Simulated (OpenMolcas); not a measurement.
# Rh⁵⁺ among point charges: CASSCF and CASPT2 levels and susceptibility, part 2 of 2

How does a field of 5 point charges split the states of Rh⁵⁺, and what χT follows?

OpenMolcas 26.06; ANO-RCC-VDZP, DKH2, active space 4 electrons in 5 orbitals (4d), orbitals: per spin and parity. Surroundings: 5 point charges of -2 e arranged as a trigonal bipyramid (D3h), 1.94 Å from the ion, with the axial distance 1.610 Å. Earlier steps stand in the parts before.

**7. CASPT2: IPEA 0.25, imaginary shift 0.1 (closed shells correlated: 4s 4p)**

Contents of a.inp:

```
>>> COPY JOB001 $Project.JobIph
&CASPT2
Multistate=5 1 2 3 4 5
NoMult
Frozen=14
IPEA=0.25
Imaginary=0.1
MaxIter=60
WThr=0.0 0.3 0.05
PrWF=0.5
NoMix
>>> COPY JOB002 $Project.JobIph
&CASPT2
Multistate=45 1 2 3 4 5 6 7 8 9 10 11 12 13 14 15 16 17 18 19 20 21 22
23 24 25 26 27 28 29 30 31 32 33 34 35 36 37 38 39 40 41 42 43 44 45
NoMult
Frozen=14
IPEA=0.25
Imaginary=0.1
MaxIter=60
WThr=0.0 0.3 0.05
PrWF=0.5
NoMix
>>> COPY JOB003 $Project.JobIph
&CASPT2
Multistate=50 1 2 3 4 5 6 7 8 9 10 11 12 13 14 15 16 17 18 19 20 21 22
23 24 25 26 27 28 29 30 31 32 33 34 35 36 37 38 39 40 41 42 43 44 45 46
47 48 49 50
NoMult
Frozen=14
IPEA=0.25
Imaginary=0.1
MaxIter=60
WThr=0.0 0.3 0.05
PrWF=0.5
NoMix
```

The log of the run:

```text
Orbital specifications:
      -----------------------

      Symmetry species                           1
                                                 a
      Frozen orbitals                           14
      Inactive orbitals                          4
      Active orbitals                            5
      Secondary orbitals                        20
      Deleted orbitals                           0
      Number of basis functions                 43
Type of calculation                        SS-CASPT2
      Fock operator                              state-specific
      IPEA shift                                 0.25
      Real shift                                 0.00
      Imaginary shift                            0.10
      The input orbitals will be transformed to quasi-canonical
Reference energy:       -4789.4705581686
      E2 (Non-variational):      -0.2135528008
      Shift correction:          -0.0000807762
      E2 (Variational):          -0.2136335770
      Total energy:           -4789.6841917456
      Residual norm:              0.0000000595
      Reference weight:           0.96121
      Contributions to the CASPT2 correlation energy
      Active & Virtual Only:         -0.0292294706
      One Inactive Excited:          -0.1067601809
      Two Inactive Excited:          -0.0775631493
Reference energy:       -4789.4094272931
      E2 (Non-variational):      -0.2136266755
      Shift correction:          -0.0000811932
      E2 (Variational):          -0.2137078688
      Total energy:           -4789.6231351619
      Residual norm:              0.0000000955
      Reference weight:           0.96114
      Contributions to the CASPT2 correlation energy
      Active & Virtual Only:         -0.0289012937
      One Inactive Excited:          -0.1070868315
      Two Inactive Excited:          -0.0776385503
::    CASPT2 Root  1     Total energy:  -4789.68419175
::    CASPT2 Root  2     Total energy:  -4789.62313516
::    CASPT2 Root  3     Total energy:  -4789.62313504
::    CASPT2 Root  4     Total energy:  -4789.58882443
::    CASPT2 Root  5     Total energy:  -4789.58970955
Orbital specifications:
      -----------------------

      Symmetry species                           1
                                                 a
      Frozen orbitals                           14
      Inactive orbitals                          4
      Active orbitals                            5
      Secondary orbitals                        20
      Deleted orbitals                           0
      Number of basis functions                 43
Type of calculation                        SS-CASPT2
      Fock operator                              state-specific
      IPEA shift                                 0.25
      Real shift                                 0.00
      Imaginary shift                            0.10
      The input orbitals will be transformed to quasi-canonical
Reference energy:       -4789.3668837879
      E2 (Non-variational):      -0.2189758922
      Shift correction:          -0.0000881418
      E2 (Variational):          -0.2190640340
      Total energy:           -4789.5859478219
      Residual norm:              0.0000000314
      Reference weight:           0.95953
      Contributions to the CASPT2 correlation energy
      Active & Virtual Only:         -0.0276409318
      One Inactive Excited:          -0.1168686033
      Two Inactive Excited:          -0.0744663571
Reference energy:       -4789.3668837879
      E2 (Non-variational):      -0.2188110765
      Shift correction:          -0.0000879187
      E2 (Variational):          -0.2188989952
      Total energy:           -4789.5857827831
      Residual norm:              0.0000000314
      Reference weight:           0.95959
      Contributions to the CASPT2 correlation energy
      Active & Virtual Only:         -0.0276406085
      One Inactive Excited:          -0.1167308876
      Two Inactive Excited:          -0.0744395805
::    CASPT2 Root  1     Total energy:  -4789.58594782
::    CASPT2 Root  2     Total energy:  -4789.58578278
::    CASPT2 Root  3     Total energy:  -4789.58193671
::    CASPT2 Root  4     Total energy:  -4789.58188957
::    CASPT2 Root  5     Total energy:  -4789.57217973
::    CASPT2 Root  6     Total energy:  -4789.57222223
::    CASPT2 Root  7     Total energy:  -4789.57412177
::    CASPT2 Root  8     Total energy:  -4789.56788115
::    CASPT2 Root  9     Total energy:  -4789.56785726
::    CASPT2 Root 10     Total energy:  -4789.56477732
::    CASPT2 Root 11     Total energy:  -4789.54152804
::    CASPT2 Root 12     Total energy:  -4789.54152842
::    CASPT2 Root 13     Total energy:  -4789.53368398
::    CASPT2 Root 14     Total energy:  -4789.53362544
::    CASPT2 Root 15     Total energy:  -4789.53194032
::    CASPT2 Root 16     Total energy:  -4789.53194063
::    CASPT2 Root 17     Total energy:  -4789.53413429
::    CASPT2 Root 18     Total energy:  -4789.53205419
::    CASPT2 Root 19     Total energy:  -4789.53200545
::    CASPT2 Root 20     Total energy:  -4789.52358883
::    CASPT2 Root 21     Total energy:  -4789.52358975
::    CASPT2 Root 22     Total energy:  -4789.50925956
::    CASPT2 Root 23     Total energy:  -4789.50925877
::    CASPT2 Root 24     Total energy:  -4789.49303834
::    CASPT2 Root 25     Total energy:  -4789.49292821
::    CASPT2 Root 26     Total energy:  -4789.48604668
::    CASPT2 Root 27     Total energy:  -4789.48592905
::    CASPT2 Root 28     Total energy:  -4789.48558488
::    CASPT2 Root 29     Total energy:  -4789.48560793
::    CASPT2 Root 30     Total energy:  -4789.47919679
Orbital specifications:
      -----------------------

      Symmetry species                           1
                                                 a
      Frozen orbitals                           14
      Inactive orbitals                          4
      Active orbitals                            5
      Secondary orbitals                        20
      Deleted orbitals                           0
      Number of basis functions                 43
Type of calculation                        SS-CASPT2
      Fock operator                              state-specific
      IPEA shift                                 0.25
      Real shift                                 0.00
      Imaginary shift                            0.10
      The input orbitals will be transformed to quasi-canonical
Reference energy:       -4789.3270467656
      E2 (Non-variational):      -0.2195142980
      Shift correction:          -0.0000874929
      E2 (Variational):          -0.2196017909
      Total energy:           -4789.5466485565
      Residual norm:              0.0000007921
      Reference weight:           0.95938
      Contributions to the CASPT2 correlation energy
      Active & Virtual Only:         -0.0243664696
      One Inactive Excited:          -0.1244424519
      Two Inactive Excited:          -0.0707053765
Reference energy:       -4789.3270463568
      E2 (Non-variational):      -0.2198417384
      Shift correction:          -0.0000880194
      E2 (Variational):          -0.2199297578
      Total energy:           -4789.5469761146
      Residual norm:              0.0000008141
      Reference weight:           0.95924
      Contributions to the CASPT2 correlation energy
      Active & Virtual Only:         -0.0244343533
      One Inactive Excited:          -0.1247019810
      Two Inactive Excited:          -0.0707054041
::    CASPT2 Root  1     Total energy:  -4789.54664856
::    CASPT2 Root  2     Total energy:  -4789.54697611
::    CASPT2 Root  3     Total energy:  -4789.53568437
::    CASPT2 Root  4     Total energy:  -4789.52957409
::    CASPT2 Root  5     Total energy:  -4789.52957660
::    CASPT2 Root  6     Total energy:  -4789.52320144
::    CASPT2 Root  7     Total energy:  -4789.52316643
::    CASPT2 Root  8     Total energy:  -4789.52276365
::    CASPT2 Root  9     Total energy:  -4789.52267815
::    CASPT2 Root 10     Total energy:  -4789.51731637
::    CASPT2 Root 11     Total energy:  -4789.50660815
::    CASPT2 Root 12     Total energy:  -4789.50674057
::    CASPT2 Root 13     Total energy:  -4789.50103191
::    CASPT2 Root 14     Total energy:  -4789.50080368
::    CASPT2 Root 15     Total energy:  -4789.49831304
::    CASPT2 Root 16     Total energy:  -4789.49830755
::    CASPT2 Root 17     Total energy:  -4789.48495200
::    CASPT2 Root 18     Total energy:  -4789.48495202
::    CASPT2 Root 19     Total energy:  -4789.47101814
::    CASPT2 Root 20     Total energy:  -4789.47098276
::    CASPT2 Root 21     Total energy:  -4789.46926449
::    CASPT2 Root 22     Total energy:  -4789.46912164
::    CASPT2 Root 23     Total energy:  -4789.46976312
::    CASPT2 Root 24     Total energy:  -4789.46976333
::    CASPT2 Root 25     Total energy:  -4789.45177410
::    CASPT2 Root 26     Total energy:  -4789.44068225
::    CASPT2 Root 27     Total energy:  -4789.44068147
::    CASPT2 Root 28     Total energy:  -4789.42785260
::    CASPT2 Root 29     Total energy:  -4789.42766364
::    CASPT2 Root 30     Total energy:  -4789.42592112
```

This run took 6.8 s in all on 1 thread, shared host.

SS-CASPT2: lowest energy less the reference's lowest, -0.2136 hartree; reference weights 0.951 to 0.961.

Spin-free states, with their symmetry labels:

```csv
state,degeneracy,E (cm-1),free-ion L (%)
5A1,1,0,D (100)
5E,2,13400,D (100)
5E,2,20834,D (100)
3E,2,21580,H (71)
3A2,1,22442,H (66)
3A1,1,22453,H (66)
3A2,1,24158,P (51)
3E,2,24579,F (49)
3E,2,25530,G (45)
3A1,1,26208,G (72)
singlet,2,30151,I (100)
3E,2,31311,P (36)
1A1,1,32594,G (50)
3A2,1,32934,H (73)
3E,2,33039,G (37)
3A1,1,33390,G (51)
3A2,1,33401,G (51)
3E,2,33415,H (100)
1E,2,33934,G (48)
3E,2,35248,F (52)
1E,2,35337,G (73)
1A1,1,35429,G (68)
1A2,1,35448,G (68)
1A1,1,36625,D (40)
```

With spin-orbit coupling:

| E (cm-1) | Degeneracy | Label | 2S+1 | g |
| --- | --- | --- | --- | --- |
| 0 | 1 | A1 | 5 |  |
| 110 | 2 | E | 5 | 0.00 0.00 3.99 |
| 410 | 2 | E | 5 | 0.00 0.00 7.98 |
| 13040 | 2 | E | 5 | 0.00 0.00 5.95 |
| 13210 | 1 | A2 | 5 |  |
| 13260 | 1 | A1 | 5 |  |
| 13620 | 2 | E | 5 | 0.00 0.00 1.98 |
| 13970 | 2 | E | 5 | 0.00 0.00 5.93 |
| 14280 | 2 |  | 5 | 0.00 0.00 9.88 |
| 19060 | 1 | A1 | 5 |  |
| 19200 | 1 | A2 | 5 |  |
| 20370 | 2 | E | 5 | 0.00 0.00 0.13 |
| 20930 | 1 | A1 | 3 |  |
| 20930 | 1 | A2 | 3 |  |
| 21180 | 2 | E | 5 | 0.00 0.00 3.90 |
| 21420 | 2 | E | 3 | 0.00 0.00 8.24 |
| 21710 | 1 | A1 | 5 |  |
| 21710 | 1 | A2 | 5 |  |
| 21790 | 2 | E | 5 | 0.00 0.00 11.07 |
| 22120 | 2 | E | 3 | 0.00 0.00 11.95 |
| 22700 | 1 | A1 | 3 |  |
| 22790 | 2 | E | 3 | 0.00 0.00 2.65 |
| 23200 | 2 | E | 3 | 0.00 0.00 3.41 |
| 23510 | 1 | A1 | 3 |  |

Powder χT (cm³ K/mol): 0.06 at 2 K, 0.15 at 5 K, 0.29 at 10 K, 0.58 at 20 K, 1.36 at 50 K, 1.95 at 100 K, 2.17 at 150 K, 2.28 at 200 K, 2.36 at 250 K, 2.41 at 300 K.

**8. The methods side by side**

A. CASSCF
B. SS-CASPT2, IPEA 0.25, imaginary shift 0.1 (closed shells correlated: 4s 4p)

```csv
method,ground state,first state of that spin (cm-1),first gap with spin-orbit (cm-1),χT at 300 K
A,5A1,5E 13420,104.3,2.43
B,5A1,5E 13400,114.3,2.41
```

**9. Outcome**

The summary covers parts 1 to 2.

```
                                            quantity                                                                        value
                                              method  SS-CASPT2, IPEA 0.25, imaginary shift 0.1 (closed shells correlated: 4s 4p)
                              spin-free ground state                                              5A1, 1-fold in its orbital part
first state of the same spin within the active space                                                             5E at 13400 cm⁻¹
                                        lowest level                                                                    1-fold A1
                                          next level                                                                   114.3 cm⁻¹
                                         χT at 300 K                                                               2.41 cm³ K/mol
                           effective moment at 300 K                                                                      4.39 μB
```

Cost by method:

```csv
method,time of its own steps,time with the reference
A. CASSCF,19 s,19 s
"B. SS-CASPT2, IPEA 0.25, imaginary shift 0.1, +4s 4p",6.8 s,26 s
```

Times are of one thread on a shared host.

The spin-free ground state (5A1) comes to 100 % from free-ion D terms and keeps the highest spin of the shell. χT at 300 K is 2.41, against 3.01 cm³ K/mol for the spin alone, so spin-orbit coupling lowers it. An active space of the d shell alone favours high spin; real ions in strong fields can be low spin. CASPT2 does not keep the components of a term degenerate, and the means are used. The field of point charges can differ much from that of real complexes. With metal d orbitals alone active, the gaps between spin states are rough; where two lie within a few thousand cm-1, their order is open. This is an electrostatic model: the charges have no orbitals.
